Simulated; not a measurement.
# Cs2AgSbBr6: normal modes

This session takes Cs2AgSbBr6 and sets out to get the zone-centre phonons.

Method: DFT PBE, scalar-relativistic, plane waves, PAW.

2 further runs of the same task are left out: 2 set aside as unsound or not needed.

## 1. The starting structure

The structure is cubic, space group Fm-3m (No. 225). Conventional cell: a = 11.378 Å, b = 11.378 Å, c = 11.378 Å, α = 90.00°, β = 90.00°, γ = 90.00°. Cs (site symmetry -43m) has 12 Br at 4.02 Å as nearest neighbours. Ag (site symmetry m-3m) has 6 Br at 2.86 Å as nearest neighbours. Around Sb (site symmetry m-3m) lie 6 Br at 2.83 Å. Around Br (site symmetry 4mm) lie 1 Sb at 2.83 Å and 1 Ag at 2.86 Å and 4 Cs at 4.02 Å.

Structure file:

```cif
data_structure
_symmetry_space_group_name_H-M 'P 1'
_symmetry_Int_Tables_number 1
_cell_length_a 8.0457
_cell_length_b 8.0457
_cell_length_c 8.0457
_cell_angle_alpha 60.000
_cell_angle_beta 60.000
_cell_angle_gamma 60.000
_cell_volume 368.28
loop_
_atom_site_label
_atom_site_type_symbol
_atom_site_fract_x
_atom_site_fract_y
_atom_site_fract_z
_atom_site_occupancy
Cs1 Cs 0.75000 0.75000 0.75000 1
Cs2 Cs 0.25000 0.25000 0.25000 1
Ag1 Ag 0.50000 0.50000 0.50000 1
Sb1 Sb 0.00000 0.00000 0.00000 1
Br1 Br 0.75118 0.24882 0.24882 1
Br2 Br 0.24882 0.24882 0.75118 1
Br3 Br 0.24882 0.75118 0.75118 1
Br4 Br 0.24882 0.75118 0.24882 1
Br5 Br 0.75118 0.24882 0.75118 1
Br6 Br 0.75118 0.75118 0.24882 1
```

It goes back to an entry of the Materials Project, which need not be the stable form.

It is the result of an earlier relaxation at this level (volume 36.83 Å³/atom; gap on the mesh: 0.89 eV).

## 2. The undisturbed cell

input.yaml reads:

```yaml
crystal:
  lattice:
    - [0.0, 5.6891736714, 5.6891736714]
    - [5.6891736714, 0.0, 5.6891736714]
    - [5.6891736714, 5.6891736714, 0.0]
  atoms:
    - { symbol: Cs, position: [0.75, 0.75, 0.75] }
    - { symbol: Cs, position: [0.25, 0.25, 0.25] }
    - { symbol: Ag, position: [0.5, 0.5, 0.5] }
    - { symbol: Sb, position: [0.0, 0.0, 0.0] }
    - { symbol: Br, position: [0.751183166, 0.248816834, 0.248816834] }
    - { symbol: Br, position: [0.248816834, 0.248816834, 0.751183166] }
    - { symbol: Br, position: [0.248816834, 0.751183166, 0.751183166] }
    - { symbol: Br, position: [0.248816834, 0.751183166, 0.248816834] }
    - { symbol: Br, position: [0.751183166, 0.248816834, 0.751183166] }
    - { symbol: Br, position: [0.751183166, 0.751183166, 0.248816834] }
basis:
  ecutwfc: 420
kpoints:
  mp_grid: { grid: [4, 4, 4] }
hamiltonian:
  xc: pbe
scf:
  occupations: { method: gaussian, width: 0.05 }
output:
  forces: true
  stress: true
  eigenvalues: true
  write_density: true
  write_potential: true
  elf: true
  volumetric_format: npy
```

On the command line:

```sh
dft run input.yaml --threads 2 --pin off --max-ram 5120MiB --backend cpu --events-out ev --progress --plain --runs-dir out
```

The program printed:

```text
Warning: RAYON_NUM_THREADS=2 ignored (pool sized by the plan → 2); use --threads N
Engine: dft, aarch64-unknown-linux-gnu
Pseudopotentials: kind: paw
Pseudopotential: Cs, paw, valence charge 9, recommended cutoff 420 eV (normal), Cs.paw
Pseudopotential: Ag, paw, valence charge 19, recommended cutoff 420 eV (normal), Ag.paw
Pseudopotential: Sb, paw, valence charge 15, recommended cutoff 420 eV (normal), Sb.paw
Pseudopotential: Br, paw, valence charge 7, recommended cutoff 420 eV (normal), Br.paw
Functional definition: PBE
  parameter kappa = 0.804
  parameter beta = 0.06672455060314922
  exchange = pbe_x(kappa = kappa, mu = beta*pi^2/3)
  correlation = pbe_c(beta = beta)
Crystal: 10 atoms, lattice volume = 368.280 Å³
Basis set: ecut = 420 eV, 7239 PW (Γ), exchange–correlation on 108×108×108 points (8 copies of the dense FFT grid, shifted against one another)
Bands: 57, of which v1, the nominal top of the filled ones, is band 47 counted from 1 (46 counted from 0)
Symmetry: 48 space group operations
Space group: Fm-3m (ITA 225), of the structure as read, at distance tolerance 7.2e-5 Å
k-points: 8 of 64
Non-local potential: Cs, projectors of the file, l = 0: 3, l = 1: 2, l = 2: 2, l = 3: 2
Non-local potential: Ag, projectors of the file, l = 0: 3, l = 1: 2, l = 2: 2, l = 3: 1
Non-local potential: Sb, projectors of the file, l = 0: 2, l = 1: 2, l = 2: 2, l = 3: 2
Non-local potential: Br, projectors of the file, l = 0: 2, l = 1: 2, l = 2: 2
PAW form: soft (Blöchl's): semilocal exchange-correlation on the pseudo side does not see the compensation charge
PAW one-centre angular grid: Cs, 194 points (default); XC on 64 Gauss nodes
PAW one-centre angular grid: Ag, 590 points (default); XC on 64 Gauss nodes
PAW one-centre angular grid: Sb, 590 points (default); XC on 64 Gauss nodes
PAW one-centre angular grid: Br, 110 points (default); XC on 64 Gauss nodes
Initial density: superposition of atomic densities (neutral atoms: chi_scale 0, normalization atom), corrected by the library's trained network
Initial wavefunctions: pseudopotential atomic-orbital guess
Functional: x = pbe(κ = 0.804, μ = 0.2195149727645171), c = pbe(β = 0.06672455060314922)
SCF iter   1: F=—  HF=-42126.610432 eV  |F-HF|=—  |Δ(HF+E_count)|=         —  Δρ=6.95e-4  dr2=1.67e-3  ethr=1.77e-3  ⟨swp⟩=10.6  Hψ=2301  notcnv=0  defer=9
preconditioner: auto → Resta (q_TF=auto, 2.173 Å⁻¹)  ε∞=3.7  [insulator: Δε(μ)=0.873 eV  Ē_g=9.951 eV  σ=0.050 eV  W_gap=1.00  n_scr=58 (ndim 8)  ℏωp=16.4 eV  f_vac=0.046  D(μ)=0.00/eV (n_scr^D=0)  ε∞_Penn≈3.7]
SCF iter   2: F=—  HF=-42126.618975 eV  |F-HF|=—  |Δ(HF+E_count)|=   8.54e-3  Δρ=3.32e-4  dr2=7.65e-4  ethr=1.78e-6  ⟨swp⟩=3.0  Hψ=1197  notcnv=0  defer=21
SCF iter   3: F=—  HF=-42126.619083 eV  |F-HF|=—  |Δ(HF+E_count)|=   1.08e-4  Δρ=1.36e-4  dr2=6.90e-5  ethr=8.13e-7  ⟨swp⟩=2.0  Hψ=584  notcnv=0  defer=21
SCF iter   4: F=—  HF=-42126.619089 eV  |F-HF|=—  |Δ(HF+E_count)|=   5.35e-6  Δρ=5.73e-5  dr2=1.37e-5  ethr=7.34e-8  ⟨swp⟩=2.0  Hψ=662  notcnv=0  defer=21
SCF iter   5: F=—  HF=-42126.619111 eV  |F-HF|=—  |Δ(HF+E_count)|=   2.20e-5  Δρ=2.74e-5  dr2=3.92e-6  ethr=1.45e-8  ⟨swp⟩=2.0  Hψ=778  notcnv=0  defer=21
SCF iter   6: F=—  HF=-42126.619111 eV  |F-HF|=—  |Δ(HF+E_count)|=   5.54e-7  Δρ=7.05e-6  dr2=2.41e-7  ethr=4.17e-9  ⟨swp⟩=2.0  Hψ=778  notcnv=0  defer=21
SCF iter   7: F=-42126.619111 eV  HF=-42126.619111 eV  |F-HF|=1.67e-10  |Δ(HF+E_count)|=   1.42e-7  Δρ=2.32e-6  dr2=2.84e-8  ethr=1.06e-10  ⟨swp⟩=20.5  Hψ=3995  notcnv=0
SCF 1 converged in 7 iterations: F = -42126.619111 eV  dr2 = 2.84e-8
SCF converged after 7 iterations
Free energy (F): -42126.619111 eV
Harris-Foulkes:  -42126.619111 eV  (|F-HF|=1.67e-10)
Internal energy: -42126.619111 eV  (E = F + TS)
E sigma→0 (E₀):  -42126.619111 eV
Fermi energy:    4.378763 eV
--- Per-component energies (eV) ---
  E_band       = -910.512483
  E_kinetic    = 1815.203518
  E_local      = -8569.790639  (includes V_loc(G=0)·N_el)
  E_nonlocal   = 925.290794
  E_hartree    = 3568.425776
  E_xc         = -2256.070441
  E_vxc        = -1201.340290  (∫ρ·V_xc dr)
  E_paw        = -32091.097854  (= ΣΔE_a)
  E_vpaw       = -1016.724956  (= ΣTr[D̂ρ^β])
  E_aug_tail   = 0.000319  (compensation charges beyond the density's cutoff)
  E_ewald      = -5518.580585
  E_smearing   = -0.000000  (= −TS)
  E_closure    = -0.000000  (closes the sum)
  Σ components = -42126.619111   (vs F -42126.619111, Δ=0.00e0)
--- Forces (eV/Å), atoms counted from 1 ---
  atom   1  Cs    -0.00000000    -0.00000000    -0.00000000
  atom   2  Cs    -0.00000000     0.00000000     0.00000000
  atom   3  Ag     0.00000000    -0.00000000    -0.00000000
  atom   4  Sb     0.00000000    -0.00000000    -0.00000000
  atom   5  Br     0.00072963    -0.00000000    -0.00000000
  atom   6  Br    -0.00000000     0.00000000     0.00072963
  atom   7  Br    -0.00072963     0.00000000     0.00000000
  atom   8  Br     0.00000000     0.00072963    -0.00000000
  atom   9  Br    -0.00000000    -0.00072963    -0.00000000
  atom  10  Br     0.00000000    -0.00000000    -0.00072963
  max |Σ_I F_I| component: 1.23e-17 eV/Å
--- Stress (GPa, compression-positive) ---
       -0.029345      -0.000000      -0.000000
       -0.000000      -0.029345       0.000000
        0.000000      -0.000000      -0.029345
  P = ⅓ Tr σ = -0.0293 GPa (-0.293 kbar)
--- Band table (eV; the first three rows and the last of 8) ---
  k-point 0: bands = ["-86.4877", "-50.0100", "-50.0100", "-50.0100", "-25.6870", "-25.6870", "-25.6840", "-25.6840", "-25.6840", "-16.9353", "-16.9302", "-10.7322", "-10.2623", "-10.2623", "-10.2623", "-10.1016", "-10.1016", "-5.2093", "-3.8136", "-3.8136", "-3.8136", "-3.7589", "-3.7589", "-3.7589", "-0.3426", "-0.3426", "-0.3426", "0.1408", "0.1408", "0.6280", "0.6280", "0.6280", "1.2510", "1.7405", "1.7405", "1.7405", "2.0896", "2.0896", "2.0896", "2.2617", "2.2617", "2.2617", "2.6560", "2.6560", "2.6560", "2.9810", "2.9810", "5.8801", "5.8801", "5.8801", "7.4525", "8.4494", "8.4494", "8.7077", "9.0585", "9.2504", "9.2504"]
  k-point 1: bands = ["-86.4877", "-50.0100", "-50.0100", "-50.0100", "-25.6870", "-25.6870", "-25.6840", "-25.6840", "-25.6840", "-16.9344", "-16.9309", "-10.6906", "-10.3215", "-10.2474", "-10.2474", "-10.1188", "-10.1188", "-5.1484", "-3.7972", "-3.7972", "-3.7757", "-3.7579", "-3.7579", "-3.7381", "-0.6717", "-0.4777", "-0.4777", "0.5068", "0.5068", "0.6336", "0.6710", "0.6710", "1.3628", "1.6437", "1.6437", "1.7375", "2.0655", "2.0655", "2.1638", "2.2323", "2.2323", "2.3617", "2.3617", "2.4159", "2.5649", "2.6897", "2.6897", "5.3660", "6.4929", "6.4929", "7.9910", "8.7770", "8.7770", "8.9116", "9.3200", "9.4966", "9.4966"]
  k-point 2: bands = ["-86.4877", "-50.0100", "-50.0100", "-50.0100", "-25.6870", "-25.6870", "-25.6840", "-25.6840", "-25.6840", "-16.9325", "-16.9325", "-10.6300", "-10.3995", "-10.2268", "-10.2268", "-10.1416", "-10.1416", "-5.0855", "-3.7692", "-3.7692", "-3.7685", "-3.7685", "-3.7275", "-3.7265", "-0.9229", "-0.5560", "-0.5560", "0.6652", "0.7102", "0.7102", "1.1121", "1.1121", "1.1710", "1.4840", "1.4840", "1.5787", "1.5787", "1.8342", "2.0688", "2.0688", "2.3300", "2.3642", "2.3642", "2.3821", "2.5553", "2.5553", "2.7725", "4.8231", "7.0981", "7.0981", "8.7546", "8.9347", "9.2455", "9.2455", "9.4867", "9.4867", "9.6069"]
  k-point 7: bands = ["-86.4877", "-50.0100", "-50.0100", "-50.0100", "-25.6870", "-25.6870", "-25.6840", "-25.6840", "-25.6840", "-16.9324", "-16.9324", "-10.6108", "-10.3454", "-10.2678", "-10.2678", "-10.1617", "-10.1261", "-5.0746", "-3.7533", "-3.7533", "-3.7516", "-3.7503", "-3.7293", "-3.7290", "-0.7033", "-0.2083", "-0.2083", "0.1147", "0.3654", "0.6481", "0.6481", "0.7597", "1.3879", "1.4416", "1.4416", "1.5950", "1.7582", "1.8137", "1.8137", "2.1269", "2.1269", "2.1886", "2.3059", "2.4231", "2.4231", "2.4926", "3.8321", "6.1025", "6.4546", "6.4546", "8.6847", "9.5478", "9.5478", "9.7178", "9.8526", "9.8526", "9.8938"]
```

Run time: 9.5 s. Hardware: 2 threads of Arm Neoverse V1, shared host; peak memory 0.72 GiB.

Axes a, b and c in the maps are those of this run's conventional cell (a, b, c = 11.378, 11.378, 11.378 Å).

Density in a lattice plane of the grid's cell (edges 11.38 and 11.38 Å, at 0.000 of the third edge), which holds Ag and Sb and Br.

Values in e/Å³, 12 rows by 12 columns:
```
 0.68  0.18  0.22  0.70  0.19  0.14  0.93  0.14  0.19  0.70  0.22  0.18
 0.76  0.22  0.03  0.03  0.02  0.19  0.67  0.19  0.02  0.03  0.03  0.22
 0.10  0.70  0.03  0.01  0.03  0.70  0.10  0.70  0.03  0.01  0.03  0.70
 0.67  0.19  0.02  0.03  0.03  0.22  0.76  0.22  0.03  0.03  0.02  0.19
 0.93  0.14  0.19  0.70  0.22  0.18  0.68  0.18  0.22  0.70  0.19  0.14
21.03  0.93  0.67  0.10  0.76  0.68 23.02  0.68  0.76  0.10  0.67  0.93
 0.93  0.14  0.19  0.70  0.22  0.18  0.68  0.18  0.22  0.70  0.19  0.14
 0.67  0.19  0.02  0.03  0.03  0.22  0.76  0.22  0.03  0.03  0.02  0.19
 0.10  0.70  0.03  0.01  0.03  0.70  0.10  0.70  0.03  0.01  0.03  0.70
 0.76  0.22  0.03  0.03  0.02  0.19  0.67  0.19  0.02  0.03  0.03  0.22
 0.68  0.18  0.22  0.70  0.19  0.14  0.93  0.14  0.19  0.70  0.22  0.18
23.02  0.68  0.76  0.10  0.67  0.93 21.03  0.93  0.67  0.10  0.76  0.68
```
Columns run along the first of these edges and rows up along the second, over one cell in 12 and 12 even steps from the bottom left corner. Atoms in the plane (fractional): Ag at (0.00, 0.50), Ag at (0.50, 0.00), Sb at (0.00, 0.00), Sb at (0.50, 0.50), Br at (0.25, 0.00), Br at (0.75, 0.50), Br at (0.00, 0.25), Br at (0.50, 0.75), Br at (0.25, 0.50), Br at (0.75, 0.00), Br at (0.00, 0.75), Br at (0.50, 0.25).

ELF in the same plane.

Ten even steps from ' ' (0.00) to '@' (0.89):
```
..------%%@@##@@%%..::++**++::..%%@@##@@%%------
----::..++%%@@%%==    ......    ==%%@@%%++..::--
##**==..  ::==::    ==******==    ::++::  ..==**
==%%@@**          ++@@@@++@@@@++          **@@%%
  ==@@%%::      ::%%@@==  ==@@%%::      ::%%@@==
++@@@@++          **@@%%==%%@@**          ++@@@@
****==    ::==::  ..==**##**==..  ::++::    ==**
....    ==%%@@%%++..::------::..++%%@@%%==    ..
**++::..%%@@##@@%%------..------%%@@##@@%%..::++
@@##--::%%--  ::%%==--      --==%%::  --%%::--##
**++::..%%@@##@@%%------..------%%@@##@@%%..::++
....    ==%%@@%%++..::------::..++%%@@%%==    ..
****==    ::++::  ..==**##**==..  ::==::    ==**
++@@@@++          **@@%%==%%@@**          ++@@@@
  ==@@%%::      ::%%@@==  ==@@%%::      ::%%@@==
==%%@@**          ++@@@@++@@@@++          **@@%%
##**==..  ::++::    ==******==    ::==::  ..==**
----::..++%%@@%%==    ......    ==%%@@%%++..::--
..------%%@@##@@%%..::++**++::..%%@@##@@%%------
    --==%%::  --%%::--##@@##--::%%--  ::%%==--  
```
Columns run along the first of these edges and rows up along the second, over one cell in 24 and 20 even steps from the bottom left corner. Atoms in the plane (fractional): Ag at (0.00, 0.50), Ag at (0.50, 0.00), Sb at (0.00, 0.00), Sb at (0.50, 0.50), Br at (0.25, 0.00), Br at (0.75, 0.50), Br at (0.00, 0.25), Br at (0.50, 0.75), Br at (0.25, 0.50), Br at (0.75, 0.00), Br at (0.00, 0.75), Br at (0.50, 0.25).

Both are smooth fields of the valence electrons: close to the nuclei they are not physical.

Outside the cores ELF peaks at 0.90 beside Br, off the lines to its neighbours, 0.8 Å from Br; 0.90 in the shell around Br, 0.9 Å from Br.

Reference values: F = -42126.6191 eV; pressure -0.03 GPa; largest force 0.001 eV/Å; gap on the mesh 0.89 eV.

## 3. The same system, input altered

Edit input.yaml of step 2 so:

```diff
@@ -19,3 +19,3 @@
 kpoints:
-  mp_grid: { grid: [4, 4, 4] }
+  mp_grid: { grid: [1, 1, 1] }
 hamiltonian:
@@ -24,9 +24,6 @@
   occupations: { method: gaussian, width: 0.05 }
+  convergence: { dr2_threshold: 1.0e-06 }
 output:
   forces: true
+  eigenvalues: true
   stress: true
-  eigenvalues: true
-  write_density: true
-  write_potential: true
-  elf: true
-  volumetric_format: npy
```

On the command line:

```sh
dft run input.yaml --threads 2 --pin off --max-ram 5120MiB --backend cpu --events-out ev --progress --plain --runs-dir out
```

The program printed:

```text
Warning: scf.convergence.dr2_threshold = 1e-6 eV is looser than this run's default, which is 1e-7 eV or tighter. The error in the forces grows as the threshold's square root, so leave the key out unless less accurate forces are enough
Warning: output.stress: scf.convergence.dr2_threshold = 1e-6 eV is looser than the 1e-9 eV advised for a printed stress (1e-10 eV for each atom of the cell: 10). What an SCF threshold leaves in a stress goes as its square root, and in the free energy as the threshold itself, and one threshold admits the most on a small cell: of the crystals measured, under no hybrid functional and no lock of the moments, on runs that ended without the residual-converged pass, on stresses that held no estimate of that error, the worst erred by over 100 MPa in a component at 1e-7 eV an atom and by under 5 at 1e-10. Set scf.convergence.dr2_threshold to 1e-9 eV or tighter. The threshold is an SCF's pass mark: one that does not reach it within its budget of iterations ends unconverged, or closes short of it on a stop that the run arms, and scf.convergence.dr2_threshold's page says what that costs each kind of run
Warning: RAYON_NUM_THREADS=2 ignored (pool sized by the plan → 2); use --threads N
[... 11 set-up lines as earlier in the session ...]
Crystal: 10 atoms, lattice volume = 368.280 Å³
Basis set: ecut = 420 eV, 7239 PW (Γ), exchange–correlation on 108×108×108 points (8 copies of the dense FFT grid, shifted against one another)
Bands: 57, of which v1, the nominal top of the filled ones, is band 47 counted from 1 (46 counted from 0)
[... 2 set-up lines as earlier in the session ...]
k-points: 1
[... 12 set-up lines as earlier in the session ...]
SCF iter   1: F=—  HF=-42123.820390 eV  |F-HF|=—  |Δ(HF+E_count)|=         —  Δρ=6.85e-3  dr2=3.70e-1  ethr=1.77e-3  ⟨swp⟩=11.0  Hψ=294  notcnv=0  defer=1
preconditioner: auto → Resta (q_TF=auto, 2.173 Å⁻¹)  ε∞=4.1  [insulator: Δε(μ)=2.876 eV  Ē_g=9.347 eV  σ=0.050 eV  W_gap=1.00  n_scr=58 (ndim 8)  ℏωp=16.4 eV  f_vac=0.046  D(μ)=0.00/eV (n_scr^D=0)  ε∞_Penn≈4.1]
SCF iter   2: F=—  HF=-42123.736026 eV  |F-HF|=—  |Δ(HF+E_count)|=   8.44e-2  Δρ=2.98e-3  dr2=4.91e-2  ethr=3.94e-4  ⟨swp⟩=4.0  Hψ=135  notcnv=0  defer=3
SCF iter   3: F=—  HF=-42123.728077 eV  |F-HF|=—  |Δ(HF+E_count)|=   7.95e-3  Δρ=1.19e-3  dr2=9.01e-3  ethr=5.22e-5  ⟨swp⟩=2.0  Hψ=64  notcnv=0  defer=2
automatic band count: iteration 3 solves 55 bands in place of 57: the levels show a gap, and the empty bands left out lie too high to hold charge; the band table lists the bands solved (type scf.n_extra_bands for more)
SCF iter   4: F=—  HF=-42123.728615 eV  |F-HF|=—  |Δ(HF+E_count)|=   5.38e-4  Δρ=5.42e-4  dr2=1.33e-3  ethr=9.59e-6  ⟨swp⟩=2.0  Hψ=87  notcnv=0  defer=2
SCF iter   5: F=—  HF=-42123.728655 eV  |F-HF|=—  |Δ(HF+E_count)|=   3.98e-5  Δρ=1.71e-4  dr2=2.07e-4  ethr=1.41e-6  ⟨swp⟩=2.0  Hψ=98  notcnv=0  defer=2
SCF iter   6: F=—  HF=-42123.728711 eV  |F-HF|=—  |Δ(HF+E_count)|=   5.60e-5  Δρ=4.86e-5  dr2=1.59e-5  ethr=2.20e-7  ⟨swp⟩=2.0  Hψ=84  notcnv=0  defer=4
SCF iter   7: F=-42123.728717 eV  HF=-42123.728716 eV  |F-HF|=8.10e-7  |Δ(HF+E_count)|=   4.68e-6  Δρ=1.45e-5  dr2=7.79e-7  ethr=1.06e-9  ⟨swp⟩=10.0  Hψ=307  notcnv=0
SCF 1 converged in 7 iterations: F = -42123.728717 eV  dr2 = 7.79e-7
SCF converged after 7 iterations
Free energy (F): -42123.728717 eV
Harris-Foulkes:  -42123.728716 eV  (|F-HF|=8.10e-7)
Internal energy: -42123.728717 eV  (E = F + TS)
E sigma→0 (E₀):  -42123.728717 eV
Fermi energy:    4.615279 eV
--- Per-component energies (eV) ---
  E_band       = -893.358544
  E_kinetic    = 1829.914620
  E_local      = -8593.849706  (includes V_loc(G=0)·N_el)
  E_nonlocal   = 927.097193
  E_hartree    = 3585.057461
  E_xc         = -2261.245002
  E_vxc        = -1207.609128  (∫ρ·V_xc dr)
  E_paw        = -32092.123017  (= ΣΔE_a)
  E_vpaw       = -1019.005340  (= ΣTr[D̂ρ^β])
  E_aug_tail   = 0.000319  (compensation charges beyond the density's cutoff)
  E_ewald      = -5518.580585
  E_smearing   = -0.000000  (= −TS)
  E_closure    = -0.000000  (closes the sum)
  Σ components = -42123.728717   (vs F -42123.728717, Δ=0.00e0)
--- Forces (eV/Å), atoms counted from 1 ---
  atom   1  Cs    -0.00000000     0.00000000     0.00000000
  atom   2  Cs    -0.00000000     0.00000000     0.00000000
  atom   3  Ag    -0.00000000    -0.00000000     0.00000000
  atom   4  Sb    -0.00000000    -0.00000000    -0.00000000
  atom   5  Br    -0.83472980    -0.00000000    -0.00000000
  atom   6  Br     0.00000000    -0.00000000    -0.83472980
  atom   7  Br     0.83472980     0.00000000     0.00000000
  atom   8  Br     0.00000000    -0.83472980     0.00000000
  atom   9  Br     0.00000000     0.83472980    -0.00000000
  atom  10  Br     0.00000000    -0.00000000     0.83472980
  max |Σ_I F_I| component: 6.66e-16 eV/Å
--- Stress (GPa, compression-positive) ---
        3.099148       0.000000       0.000000
        0.000000       3.099148       0.000000
        0.000000      -0.000000       3.099148
  P = ⅓ Tr σ = 3.0991 GPa (30.991 kbar)
--- Band table (eV) ---
  k-point 0: bands = ["-85.9683", "-49.5054", "-49.5054", "-49.5054", "-26.0254", "-26.0254", "-26.0254", "-26.0184", "-26.0184", "-17.0034", "-16.9986", "-10.4827", "-9.9773", "-9.9773", "-9.9773", "-9.8096", "-9.8096", "-5.2659", "-3.8864", "-3.8864", "-3.8864", "-3.8340", "-3.8340", "-3.8340", "-0.2121", "-0.2121", "-0.2121", "0.4835", "0.4835", "0.9348", "0.9348", "0.9348", "1.4185", "2.0436", "2.0436", "2.0436", "2.3165", "2.3165", "2.3165", "2.4853", "2.4853", "2.4853", "2.8974", "2.8974", "2.8974", "3.2998", "3.2998", "5.9311", "5.9311", "5.9311", "7.5420", "8.4765", "8.4765", "8.9067", "9.1149"]
```

It took 1.5 s on 2 threads of Arm Neoverse V1, shared host; peak memory 0.47 GiB.

## 4. Checking the result

The run converged and reported no error, with warnings (force scf threshold loose, stress scf threshold loose). Its log warns: «scf.convergence.dr2_threshold = 1e-6 eV is looser than this run's default, which is 1e-7 eV or tighter. The error in the forces grows as the threshold's square root ...»

The suspect setting: kpoints.mp_grid.grid is [1, 1, 1]. The zone is sampled at a single point, which suits only large cells or molecules.

To undo it: set kpoints.mp_grid.grid to [4, 4, 4].

```csv
run,ending,energy change,pressure (GPa),gap (eV),force (eV/Å),cycles,time
step 2,converged,0,0.0,0.89,0.00,7,9.5 s
altered,converged,+289.0 meV/atom,3.1,2.63,0.83,7,1.5 s
```

Changing the k-point mesh and convergence setting moves the energy by +289.0 meV/atom, and the pressure goes from 0.0 to 3.1 GPa, the gap on the mesh goes from 0.89 to 2.63 eV and the largest force goes from 0.00 to 0.83 eV/Å. The energy is not variational in the mesh, so the sign tells nothing. Of the settings changed, the mesh is the one that moves energies this far. A gap read on a mesh depends on which points the mesh holds, and a coarse mesh shifts the density too.

(Continued in part 2 of 2.)
